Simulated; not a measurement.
# AsH₃ (singlet): correlated methods under varied settings at distance As1–H4 = 1.522 Å, part 2 of 2

Gaussian basis; the settings change from run to run.

**8. MRCISD+Q(relaxed)(6,4)/cc-pVDZ**

Contents of in.yaml:

```yaml
crystal:
  periodic: [false, false, false]
  atoms:
    - {symbol: As, position_ang: [0.000180, 0.000018, -0.032875]}
    - {symbol: H, position_ang: [1.259297, 0.013995, 0.821503]}
    - {symbol: H, position_ang: [-0.648855, 1.086822, 0.811601]}
    - {symbol: H, position_ang: [-0.623856, -1.102121, 0.810570]}
basis:
  gaussian: {orbitals: cc-pVDZ}
correlation: {method: fic_mrcisd_q_relaxed, electrons: outside_noble_gas, active_space: {window: {electrons: 6, orbitals: 4}, states: [{multiplicity: 1, weights: [1, 1, 1]}, {multiplicity: 3, weights: [1]}], root: 0}}
```

Started as:

```sh
$ dft run in.yaml --threads 1 --pin off --events-out ev --progress --plain --max-ram 2393MiB
```

The program printed:

```text
Functional definition: HF
  name "HF"
  cite "Fock, Z. Phys. 61, 126 (1930) doi:10.1007/BF01340294"
  parent pbe
  exchange = exact_x
  correlation = 0
827 factors; integrals over basis functions are off by at most 2.1e-7 eV
mean field evaluation 1: about -60841.4692 eV, gradient 8.3e0 eV
mean field evaluation 2: about -60841.4834 eV, gradient 8.4e0 eV
mean field evaluation 4: about -60841.8980 eV, gradient 5.1e-1 eV
mean field evaluation 8: about -60841.9000 eV, gradient 2.2e-4 eV
mean field -60841.89999896 eV, -2235.8985848407 hartree, gradient 9.6e-7 eV, S^2 0.000000; 0 other end points of the search recorded, 0 dependent functions left out
reference -60841.89999896 eV, -2235.8985848407 hartree; 18, 18 occupied and 24, 24 virtual orbitals, 827 factors
state -60842.02630065 eV, -2235.9032263423 hartree
state -60833.83259484 eV, -2235.6021132078 hartree
state -60831.28059217 eV, -2235.5083288392 hartree
contracted CI cycle   1: correlation 0.00000000 eV, 0.0000000000 hartree, residual 1.49e1 eV
contracted CI cycle   2: correlation -3.70408488 eV, -0.1361226086 hartree, residual 2.45e0 eV
contracted CI cycle   3: correlation -3.82592110 eV, -0.1406000071 hartree, residual 7.71e-1 eV
contracted CI cycle   4: correlation -3.83803356 eV, -0.1410451319 hartree, residual 2.91e-1 eV
contracted CI cycle   5: correlation -3.83992444 eV, -0.1411146202 hartree, residual 1.04e-1 eV
contracted CI cycle   6: correlation -3.84015223 eV, -0.1411229914 hartree, residual 3.22e-2 eV
contracted CI cycle   7: correlation -3.84017331 eV, -0.1411237662 hartree, residual 1.05e-2 eV
contracted CI cycle   8: correlation -3.84017565 eV, -0.1411238523 hartree, residual 3.49e-3 eV
contracted CI cycle   9: correlation -3.84017592 eV, -0.1411238621 hartree, residual 1.03e-3 eV
state -60842.02630065 eV, -2235.9032263423 hartree; corrected -60846.17214413 eV, -2236.0555832798 hartree
contracted CI cycle   1: correlation 0.00000000 eV, 0.0000000000 hartree, residual 1.51e1 eV
contracted CI cycle   2: correlation -4.02845434 eV, -0.1480429664 hartree, residual 2.89e0 eV
contracted CI cycle   3: correlation -4.20931893 eV, -0.1546896174 hartree, residual 8.58e-1 eV
contracted CI cycle   4: correlation -4.22440313 eV, -0.1552439515 hartree, residual 3.09e-1 eV
contracted CI cycle   5: correlation -4.22790852 eV, -0.1553727723 hartree, residual 4.33e-1 eV
contracted CI cycle   6: correlation -4.22810738 eV, -0.1553800805 hartree, residual 3.20e-1 eV
contracted CI cycle   7: correlation -4.22744026 eV, -0.1553555641 hartree, residual 7.42e-2 eV
contracted CI cycle   8: correlation -4.22762173 eV, -0.1553622331 hartree, residual 3.94e-2 eV
contracted CI cycle   9: correlation -4.22767221 eV, -0.1553640879 hartree, residual 2.07e-2 eV
contracted CI cycle  10: correlation -4.22768688 eV, -0.1553646271 hartree, residual 1.20e-2 eV
contracted CI cycle  11: correlation -4.22769125 eV, -0.1553647879 hartree, residual 5.55e-3 eV
contracted CI cycle  12: correlation -4.22769233 eV, -0.1553648275 hartree, residual 5.19e-3 eV
contracted CI cycle  13: correlation -4.22769236 eV, -0.1553648286 hartree, residual 7.90e-3 eV
contracted CI cycle  14: correlation -4.22769217 eV, -0.1553648214 hartree, residual 1.16e-3 eV
state -60833.83259484 eV, -2235.6021132078 hartree; corrected -60838.51019700 eV, -2235.7740119164 hartree
contracted CI cycle   1: correlation 0.00000000 eV, 0.0000000000 hartree, residual 1.49e1 eV
contracted CI cycle   2: correlation -4.24738987 eV, -0.1560886988 hartree, residual 3.10e0 eV
contracted CI cycle   3: correlation -4.48053707 eV, -0.1646567005 hartree, residual 9.27e-1 eV
contracted CI cycle   4: correlation -4.50828541 eV, -0.1656764329 hartree, residual 4.18e-1 eV
contracted CI cycle   5: correlation -4.51741685 eV, -0.1660120071 hartree, residual 3.51e-1 eV
contracted CI cycle   6: correlation -4.52425314 eV, -0.1662632362 hartree, residual 2.97e-1 eV
contracted CI cycle   7: correlation -4.52758449 eV, -0.1663856611 hartree, residual 1.52e-1 eV
contracted CI cycle   8: correlation -4.52827799 eV, -0.1664111468 hartree, residual 6.06e-2 eV
contracted CI cycle   9: correlation -4.52839504 eV, -0.1664154484 hartree, residual 2.65e-2 eV
contracted CI cycle  10: correlation -4.52841673 eV, -0.1664162455 hartree, residual 1.07e-2 eV
contracted CI cycle  11: correlation -4.52842000 eV, -0.1664163655 hartree, residual 4.15e-3 eV
contracted CI cycle  12: correlation -4.52842051 eV, -0.1664163841 hartree, residual 1.81e-3 eV
contracted CI cycle  13: correlation -4.52842061 eV, -0.1664163878 hartree, residual 8.29e-4 eV
contracted CI cycle  14: correlation -4.52842063 eV, -0.1664163886 hartree, residual 3.87e-4 eV
contracted CI cycle  15: correlation -4.52842063 eV, -0.1664163888 hartree, residual 1.70e-4 eV
contracted CI cycle  16: correlation -4.52842063 eV, -0.1664163888 hartree, residual 7.90e-5 eV
state -60831.28059217 eV, -2235.5083288392 hartree; corrected -60836.94413688 eV, -2235.7164602686 hartree
state -60835.93113708 eV, -2235.6792332125 hartree
contracted CI cycle   1: correlation 0.00000000 eV, 0.0000000000 hartree, residual 1.46e1 eV
contracted CI cycle   2: correlation -3.65527525 eV, -0.1343288876 hartree, residual 2.30e0 eV
contracted CI cycle   3: correlation -3.77441752 eV, -0.1387072853 hartree, residual 6.16e-1 eV
contracted CI cycle   4: correlation -3.78422112 eV, -0.1390675612 hartree, residual 2.08e-1 eV
contracted CI cycle   5: correlation -3.78543497 eV, -0.1391121692 hartree, residual 7.92e-2 eV
contracted CI cycle   6: correlation -3.78564564 eV, -0.1391199111 hartree, residual 3.45e-2 eV
contracted CI cycle   7: correlation -3.78568693 eV, -0.1391214287 hartree, residual 1.57e-2 eV
contracted CI cycle   8: correlation -3.78569403 eV, -0.1391216897 hartree, residual 5.77e-3 eV
contracted CI cycle   9: correlation -3.78569495 eV, -0.1391217232 hartree, residual 2.00e-3 eV
contracted CI cycle  10: correlation -3.78569505 eV, -0.1391217272 hartree, residual 7.20e-4 eV
state -60835.93113708 eV, -2235.6792332125 hartree; corrected -60840.04534342 eV, -2235.8304275067 hartree
Total energy: -60846.17214413 eV, -2236.0555832798 hartree
```

Run time: 1.8 s. Hardware: 1 thread of Arm Neoverse V2, shared host.

From the report: 10 determinants; active occupations (of the averaged states) 1.98, 1.75, 1.51, 0.76.

**9. CCSD(T)/STO-3G**

Contents of in.yaml:

```yaml
crystal:
  periodic: [false, false, false]
  atoms:
    - {symbol: As, position_ang: [0.000180, 0.000018, -0.032875]}
    - {symbol: H, position_ang: [1.259297, 0.013995, 0.821503]}
    - {symbol: H, position_ang: [-0.648855, 1.086822, 0.811601]}
    - {symbol: H, position_ang: [-0.623856, -1.102121, 0.810570]}
basis:
  gaussian: {orbitals: STO-3G}
magnetization: {spin_polarized: true, initial_magnetization: 0}
hamiltonian: {xc: {name: B3LYP}, pseudopotentials: {relativity: scalar}}
correlation: {method: ccsd_t, electrons: outside_noble_gas}
output: {forces: true}
```

Same command.

The program printed, shortened:

```text
Functional definition: B3LYP
  name "B3LYP"
  cite "Stephens, Devlin, Chabalowski & Frisch, J. Phys. Chem. 98, 11623 (1994) doi:10.1021/j100096a001"
  cite "Becke, Phys. Rev. A 38, 3098 (1988) doi:10.1103/PhysRevA.38.3098"
  cite "Lee, Yang & Parr, Phys. Rev. B 37, 785 (1988) doi:10.1103/PhysRevB.37.785"
  cite "Vosko, Wilk & Nusair, Can. J. Phys. 58, 1200 (1980) doi:10.1139/p80-159"
[...]
218 factors; integrals over basis functions are off by at most 7.6e-6 eV
[...]
mean field -60721.84611957 eV, -2231.4866861485 hartree, gradient 7.1e-6 eV, S^2 0.000000; 0 other end points of the search recorded, 0 dependent functions left out
14 core orbitals not correlated: weight in the atoms' cores, before any rotation towards them, 0.991 or more for the frozen orbitals, at most 0.003 for the correlated occupied ones
reference -60684.66433788 eV, -2230.1202808742 hartree; 4, 4 occupied and 3, 3 virtual orbitals, 218 factors
second order -1.08998962 eV of doubles, -0.04660090 eV of singles
cycle   1  -1.48761758 eV  change   -3.5e-1 eV  update   5.1e-2
[...]
cycle   7  -1.68459885 eV  change    3.7e-6 eV  update   9.2e-7
perturbative correction -0.00269224 eV, -0.0000989379 hartree
[...]
Total energy: -60686.35162897 eV, -2230.1822876781 hartree
Relativity: scalar
Atom 0 at     0.000180     0.000018    -0.032875 Å, force    -0.004728    -0.000461     0.864006 eV/Å
Atom 1 at     1.259297     0.013995     0.821503 Å, force    -0.423539    -0.004700    -0.290345 eV/Å
Atom 2 at    -0.648855     1.086822     0.811601 Å, force     0.218338    -0.365577    -0.287004 eV/Å
Atom 3 at    -0.623856    -1.102121     0.810570 Å, force     0.209929     0.370738    -0.286657 eV/Å
Dipole moment:    -0.001008    -0.000098     0.183580 e Å
```

Run time: 0.93 s. Hardware: 1 thread of Arm Neoverse V2, shared host.

From the report: ⟨S²⟩ of the determinant 0.000 (pure singlet: 0.00); correlation -1.6873 eV; T1 0.008; largest double amplitude 0.09. The orbitals are Kohn-Sham ones, so correlation energy and T1 don't compare with those on Hartree-Fock orbitals.

**10. BCCD(T)/def2-SVP**

Contents of in.yaml:

```yaml
crystal:
  periodic: [false, false, false]
  atoms:
    - {symbol: As, position_ang: [0.000180, 0.000018, -0.032875]}
    - {symbol: H, position_ang: [1.259297, 0.013995, 0.821503]}
    - {symbol: H, position_ang: [-0.648855, 1.086822, 0.811601]}
    - {symbol: H, position_ang: [-0.623856, -1.102121, 0.810570]}
basis:
  gaussian: {orbitals: def2-SVP}
magnetization: {spin_polarized: false}
hamiltonian: {xc: {name: PBE}}
correlation: {method: bccd_t, electrons: all}
output: {forces: true}
```

The command is unchanged.

The program printed, shortened:

```text
Functional definition: PBE
  name "PBE"
  cite "Perdew, Burke & Ernzerhof, Phys. Rev. Lett. 77, 3865 (1996) doi:10.1103/PhysRevLett.77.3865"
  parent pbe
[...]
469 factors; integrals over basis functions are off by at most 1.1e-3 eV
[...]
mean field -60872.89528270 eV, -2237.0376405087 hartree, gradient 7.2e-7 eV, S^2 0.000000; 0 other end points of the search recorded, 0 dependent functions left out
reference -60834.66898352 eV, -2235.6328499249 hartree; 18, 18 occupied and 29, 29 virtual orbitals, 469 factors
second order -8.30978944 eV of doubles, -0.42957989 eV of singles
cycle   1  -8.30907804 eV  change    4.1e-1 eV  update   6.8e-2
[...]
cycle   8  -8.67472743 eV  change   -2.1e-5 eV  update   9.1e-6
perturbative correction -0.24625895 eV, -0.0090498496 hartree
[...]
Total energy: -60843.58996991 eV, -2235.9606901275 hartree
Atom 0 at     0.000180     0.000018    -0.032875 Å, force    -0.001563    -0.000153     0.287309 eV/Å
Atom 1 at     1.259297     0.013995     0.821503 Å, force    -0.086164    -0.000939    -0.096252 eV/Å
Atom 2 at    -0.648855     1.086822     0.811601 Å, force     0.044721    -0.074519    -0.095564 eV/Å
Atom 3 at    -0.623856    -1.102121     0.810570 Å, force     0.043006     0.075610    -0.095493 eV/Å
Dipole moment:    -0.000519    -0.000050     0.094486 e Å
```

Wall time 7 s (1 thread of Arm Neoverse V2, shared host).

From the report: correlation -8.9210 eV; largest double amplitude 0.05.

**11. The runs in one table**

 † marks a result that the program doubts.

```
                                                     level         correlated  functions  energy (eV)    time
                             CISD/cc-pVTZ (relativity set)  outside noble gas         85  -61377.6588     2 s
                                         CISD/x2c-TZVPPall  outside noble gas         90  -61523.0444   2.4 s
                                      BCCD on RHF/def2-SVP            valence         47  -60842.4297  0.48 s
                                       NEVPT2(2,8)/6-31G †                all         35  -60840.2429     5 s
                                    CCSDT on RHF/def2-SVPD  outside noble gas         62  -60839.6715     6 s
            NEVPT4(SD)(6,4)/6-31G (mean of several states)  outside noble gas         35  -60830.9692  0.96 s
MRCISD+Q(relaxed)(6,4)/cc-pVDZ (lowest root of an average)  outside noble gas         42  -60846.1721   1.8 s
        CCSD(T)/STO-3G (on B3LYP orbitals, relativity set)  outside noble gas         21  -60686.3516  0.93 s
                        BCCD(T)/def2-SVP (on PBE orbitals)                all         47  -60843.5900     7 s
```

**12. Outcome**

The summary covers parts 1 to 2.

| quantity | value |
| --- | --- |
| runs | 9 |
| quickest | BCCD on RHF/def2-SVP, 0.48 s |
| slowest | BCCD(T)/def2-SVP (on PBE orbitals), 7 s |

What this shows: Total energies in different bases, with other cores or another treatment of relativity can't be set against each other. BCCD(T)/def2-SVP (on PBE orbitals) took 15 times as long as BCCD on RHF/def2-SVP; the jobs differ in more than the method.
